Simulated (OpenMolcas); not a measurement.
# Tb³⁺ among point charges: CASSCF levels and susceptibility

Aim: the splitting of the states of Tb³⁺ in the field of 6 point charges, its lowest levels with spin-orbit coupling and its magnetic susceptibility.

Method: state-averaged CASSCF, spin-orbit coupling by RASSI with atomic mean-field integrals. Code: OpenMolcas 26.06.

**1. The system**

```
Species                           : Tb³⁺ (terbium, Z = 65, 62 electrons)
Basis                             : ANO-RCC-VDZP [7s6p4d2f1g], 68 functions
Scalar Hamiltonian                : DKH2, point nucleus
Inactive shells                   : 1s 2s 2p 3s 3p 3d 4s 4p 4d 5s 5p
Active space                      : 8 electrons in 7 orbitals (4f)
Some configurations of this space : 4f⁸
Orbitals                          : optimised for the highest spin of each parity, averaged over all roots
```

Outer shells as boxes (Hund's rule):

4f8
```
4f [↑↓][↑ ][↑ ][↑ ][↑ ][↑ ][↑ ]
```

The ion sits among 6 point charges of -1 e arranged as a trigonal prism (D3h), 2.43 Å from the ion, with a polar angle of 52.5° against the regular 49.1°.

Each step is its own input file, run in one work folder so that later steps find the files of earlier ones. Labels, J, g values, rates, χT and fits are worked out afterwards by a script from the matrices that RASSI stores.

**2. Basis and integrals**

a.inp reads:

```
&GATEWAY
Coord
1

Tb 0.0 0.0 0.0
Basis=ANO-RCC-VDZP
Group=NoSym
NoMove
AngMom=0.0 0.0 0.0
AMFI
XField
6 Angstrom 0
1.928803 0.000000 1.478045 -1.000000
-0.964402 1.670393 1.478045 -1.000000
-0.964402 -1.670393 1.478045 -1.000000
1.928803 0.000000 -1.478045 -1.000000
-0.964402 1.670393 -1.478045 -1.000000
-0.964402 -1.670393 -1.478045 -1.000000
&SEWARD
```

On the command line:

```sh
OMP_NUM_THREADS=1 MOLCAS_MEM=2252 MOLCAS_PROJECT=a pymolcas a.inp > a.log
```

The log of the run:

```text
Basis set label: TB.ANO-RCC...7S6P4D2F1G.

      Electronic valence basis set:
      ------------------
      Associated Effective Charge  65.000000 au
      Associated Actual Charge     65.000000 au
      Nuclear Model: Point charge

      Shell  nPrim  nBasis  Cartesian Spherical Contaminant
         s      25       7        X
         p      22       6        X
         d      15       4                 X
         f      11       2                 X
         g       4       1                 X
                  Relativistic Douglas-Kroll-Hess integrals:
                    - DKH order of Hamiltonian: 2
                    - DKH order of Properties : 0
                  Atomic mean-field integrals
```

**3. Reference wave functions, septets, 7 roots**

a.inp reads:

```
&RASSCF
FileOrb=start.orb
Symmetry=1
Spin=7
nActEl=8 0 0
Inactive=27
Ras2=7
CIRoot=7 7 1
SDav=7
CIMx=300
Iter=120 100
PrWF=0.3
OrbListing=Nothing
MaxOrb=0
>>> COPY $Project.JobIph JOB001
```

start.orb holds the contracted functions of the basis, ordered by shell, or the orbitals of the step before.

The log of the run:

```text
Wave function specifications:
      -----------------------------

      Number of closed shell electrons          54
      Number of electrons in active shells       8
      Max number of holes in RAS1 space          0
      Max nr of electrons in RAS3 space          0
      Number of inactive orbitals               27
      Number of active orbitals                  7
      Number of secondary orbitals              34
      Spin quantum number                      3.0
      State symmetry                             1
Orbital specifications:
      -----------------------

      Symmetry species                           1
                                                 a
      Frozen orbitals                            0
      Inactive orbitals                         27
      Active orbitals                            7
      RAS1 orbitals                              0
      RAS2 orbitals                              7
      RAS3 orbitals                              0
      Secondary orbitals                        34
      Deleted orbitals                           0
      Number of basis functions                 68
      Number of CSFs                             7
      Number of root(s) required                 7
      Iter CI   SX   CI       RASSCF       Energy    max ROT     max BLB   max BLB  Level Ln srch  Step   QN
          iter iter root      energy       change     param      element    value   shift minimum  type update
 Nr of preliminary CI iterations:   1
      Total energies have been shifted. Add               -11000.00 au
        1   1    7    0  -701.17311935    0.00E+00  -7.41E-02   27  42 1 -2.50E-01*  0.00   0.00    SX    NO
        2   1    8    0  -701.22816925   -5.50E-02*  6.57E-02   28  53 1 -1.97E-01*  0.30   0.00    SX    NO
        3   1    8    0  -701.25503403   -2.69E-02* -5.54E-02   29  54 1  1.61E-01*  0.00   0.00    SX    NO
        4   1    8    0  -701.26105497   -6.02E-03* -5.03E-02   28  53 1 -1.46E-01*  0.24   0.00    SX    NO
        5   1    8    0  -701.27197417   -1.09E-02* -2.04E-02   28  53 1  1.29E-01*  0.00   0.54    LS   YES
        6   1    8    0  -701.30134763   -2.94E-02* -2.69E-03   17  41 1  1.72E-02*  0.06   1.13    QN   YES
        7   1    6    0  -701.30174894   -4.01E-04*  1.84E-04   25  47 1  4.05E-04*  0.07   0.98    QN   YES
        8   1    5    0  -701.30174937   -4.30E-07* -8.70E-05   26  43 1 -1.53E-04*  0.07   1.13    QN   YES
        9   1    5    0  -701.30174939   -2.91E-08*  4.18E-05   34  35 1  3.02E-05   0.07   0.95    QN   YES
       10   1    4    0  -701.30174940   -2.98E-09   7.27E-06   34  35 1 -6.49E-06   0.07   0.93    QN   YES
      Convergence after 10 iterations
       11   1    4    0  -701.30174940   -1.56E-10   7.27E-06   20  44 1 -6.07E-07   0.07   0.93    QN   YES
      Natural orbitals and occupation numbers for root  1
      sym 1:   2.000000   1.000000   1.000000   1.000000   1.000000   1.000000   1.000000
      Natural orbitals and occupation numbers for root  2
      sym 1:   2.000000   1.000000   1.000000   1.000000   1.000000   1.000000   1.000000
      Natural orbitals and occupation numbers for root  3
      sym 1:   1.000000   2.000000   1.000000   1.000000   1.000000   1.000000   1.000000
::    RASSCF root number  1 Total energy: -11701.30276060
::    RASSCF root number  2 Total energy: -11701.30271722
::    RASSCF root number  3 Total energy: -11701.30155001
::    RASSCF root number  4 Total energy: -11701.30139503
::    RASSCF root number  5 Total energy: -11701.30139503
::    RASSCF root number  6 Total energy: -11701.30121394
::    RASSCF root number  7 Total energy: -11701.30121394
```

**4. Reference wave functions, quintets, 140 roots**

a.inp reads:

```
&RASSCF
FileOrb=start.orb
Symmetry=1
Spin=5
nActEl=8 0 0
Inactive=27
Ras2=7
CIRoot=140 140 1
SDav=140
CIMx=300
Iter=120 100
PrWF=0.3
OrbListing=Nothing
MaxOrb=0
CIOnly
>>> COPY $Project.JobIph JOB002
```

The log of the run:

```text
Wave function specifications:
      -----------------------------

      Number of closed shell electrons          54
      Number of electrons in active shells       8
      Max number of holes in RAS1 space          0
      Max nr of electrons in RAS3 space          0
      Number of inactive orbitals               27
      Number of active orbitals                  7
      Number of secondary orbitals              34
      Spin quantum number                      2.0
      State symmetry                             1
Orbital specifications:
      -----------------------

      Symmetry species                           1
                                                 a
      Frozen orbitals                            0
      Inactive orbitals                         27
      Active orbitals                            7
      RAS1 orbitals                              0
      RAS2 orbitals                              7
      RAS3 orbitals                              0
      Secondary orbitals                        34
      Deleted orbitals                           0
      Number of basis functions                 68
      Number of CSFs                           140
      Number of root(s) required               140
      Iter CI   SX   CI       RASSCF       Energy    max ROT     max BLB   max BLB  Level Ln srch  Step   QN
          iter iter root      energy       change     param      element    value   shift minimum  type update
 Nr of preliminary CI iterations:   1
        1   1    0    0-11701.06674826    0.00E+00   0.00E+00   33  58 1 -1.97E-02*  0.00   0.00    SX    NO
      Natural orbitals and occupation numbers for root  1
      sym 1:   1.224856   1.107930   1.073896   1.095142   1.095366   1.175119   1.227690
      Natural orbitals and occupation numbers for root  2
      sym 1:   1.227689   1.175119   1.095189   1.073896   1.095319   1.107930   1.224858
      Natural orbitals and occupation numbers for root  3
      sym 1:   1.075404   1.227000   1.220519   1.115758   1.180076   1.089248   1.091995
::    RASSCF root number  1 Total energy: -11701.18567954
::    RASSCF root number  2 Total energy: -11701.18567954
::    RASSCF root number  3 Total energy: -11701.18532870
::    RASSCF root number  4 Total energy: -11701.18532870
::    RASSCF root number  5 Total energy: -11701.18516681
::    RASSCF root number  6 Total energy: -11701.16902940
::    RASSCF root number  7 Total energy: -11701.16902926
::    RASSCF root number  8 Total energy: -11701.16899478
::    RASSCF root number  9 Total energy: -11701.16899478
::    RASSCF root number 10 Total energy: -11701.16883659
::    RASSCF root number 11 Total energy: -11701.16883659
::    RASSCF root number 12 Total energy: -11701.16882882
::    RASSCF root number 13 Total energy: -11701.16882882
::    RASSCF root number 14 Total energy: -11701.16864452
::    RASSCF root number 15 Total energy: -11701.16862923
::    RASSCF root number 16 Total energy: -11701.16845515
::    RASSCF root number 17 Total energy: -11701.16845515
::    RASSCF root number 18 Total energy: -11701.16833131
::    RASSCF root number 19 Total energy: -11701.16833131
::    RASSCF root number 20 Total energy: -11701.16828765
::    RASSCF root number 21 Total energy: -11701.16824517
::    RASSCF root number 22 Total energy: -11701.16824517
::    RASSCF root number 23 Total energy: -11701.16299943
::    RASSCF root number 24 Total energy: -11701.16299943
::    RASSCF root number 25 Total energy: -11701.16251169
::    RASSCF root number 26 Total energy: -11701.16250184
::    RASSCF root number 27 Total energy: -11701.16244838
::    RASSCF root number 28 Total energy: -11701.16241354
::    RASSCF root number 29 Total energy: -11701.16241353
::    RASSCF root number 30 Total energy: -11701.16237196
```

CIOnly: the orbitals of an earlier block are kept, and only the CI is solved.

**5. CASSCF: triplets, 162 roots**

a.inp reads:

```
&RASSCF
FileOrb=start.orb
Symmetry=1
Spin=3
nActEl=8 0 0
Inactive=27
Ras2=7
CIRoot=162 162 1
SDav=588
CIMx=300
Iter=120 100
PrWF=0.3
OrbListing=Nothing
MaxOrb=0
CIOnly
>>> COPY $Project.JobIph JOB003
```

The log of the run:

```text
Wave function specifications:
      -----------------------------

      Number of closed shell electrons          54
      Number of electrons in active shells       8
      Max number of holes in RAS1 space          0
      Max nr of electrons in RAS3 space          0
      Number of inactive orbitals               27
      Number of active orbitals                  7
      Number of secondary orbitals              34
      Spin quantum number                      1.0
      State symmetry                             1
Orbital specifications:
      -----------------------

      Symmetry species                           1
                                                 a
      Frozen orbitals                            0
      Inactive orbitals                         27
      Active orbitals                            7
      RAS1 orbitals                              0
      RAS2 orbitals                              7
      RAS3 orbitals                              0
      Secondary orbitals                        34
      Deleted orbitals                           0
      Number of basis functions                 68
      Number of CSFs                           588
      Number of root(s) required               162
      Iter CI   SX   CI       RASSCF       Energy    max ROT     max BLB   max BLB  Level Ln srch  Step   QN
          iter iter root      energy       change     param      element    value   shift minimum  type update
 Nr of preliminary CI iterations:   1
        1   1    0    0-11701.05886794    0.00E+00   0.00E+00   33  58 1 -2.08E-02*  0.00   0.00    SX    NO
      Natural orbitals and occupation numbers for root  1
      sym 1:   1.155936   1.132610   1.145983   1.137411   1.136643   1.140708   1.150710
      Natural orbitals and occupation numbers for root  2
      sym 1:   1.155406   1.132615   1.136786   1.137400   1.145210   1.140714   1.151870
      Natural orbitals and occupation numbers for root  3
      sym 1:   1.139704   1.139212   1.145722   1.146654   1.145722   1.139212   1.143773
::    RASSCF root number  1 Total energy: -11701.08719887
::    RASSCF root number  2 Total energy: -11701.08719887
::    RASSCF root number  3 Total energy: -11701.08715017
::    RASSCF root number  4 Total energy: -11701.08159847
::    RASSCF root number  5 Total energy: -11701.08159540
::    RASSCF root number  6 Total energy: -11701.08159540
::    RASSCF root number  7 Total energy: -11701.08158658
::    RASSCF root number  8 Total energy: -11701.08158658
::    RASSCF root number  9 Total energy: -11701.08157818
::    RASSCF root number 10 Total energy: -11701.08154921
::    RASSCF root number 11 Total energy: -11701.08153097
::    RASSCF root number 12 Total energy: -11701.08153097
::    RASSCF root number 13 Total energy: -11701.08149140
::    RASSCF root number 14 Total energy: -11701.08149140
::    RASSCF root number 15 Total energy: -11701.08143428
::    RASSCF root number 16 Total energy: -11701.08143269
::    RASSCF root number 17 Total energy: -11701.08135448
::    RASSCF root number 18 Total energy: -11701.08135448
::    RASSCF root number 19 Total energy: -11701.08125513
::    RASSCF root number 20 Total energy: -11701.08125513
::    RASSCF root number 21 Total energy: -11701.08114525
::    RASSCF root number 22 Total energy: -11701.08114525
::    RASSCF root number 23 Total energy: -11701.08104780
::    RASSCF root number 24 Total energy: -11701.08104780
::    RASSCF root number 25 Total energy: -11701.08099874
::    RASSCF root number 26 Total energy: -11701.08099874
::    RASSCF root number 27 Total energy: -11701.07694216
::    RASSCF root number 28 Total energy: -11701.07694176
::    RASSCF root number 29 Total energy: -11701.07694176
::    RASSCF root number 30 Total energy: -11701.07694149
```

CIOnly: the orbitals of an earlier block are kept, and only the CI is solved.

(Continued in part 2 of 2.)

Time and hardware: the OpenMolcas run behind this took 2 min on one thread (processor not recorded).
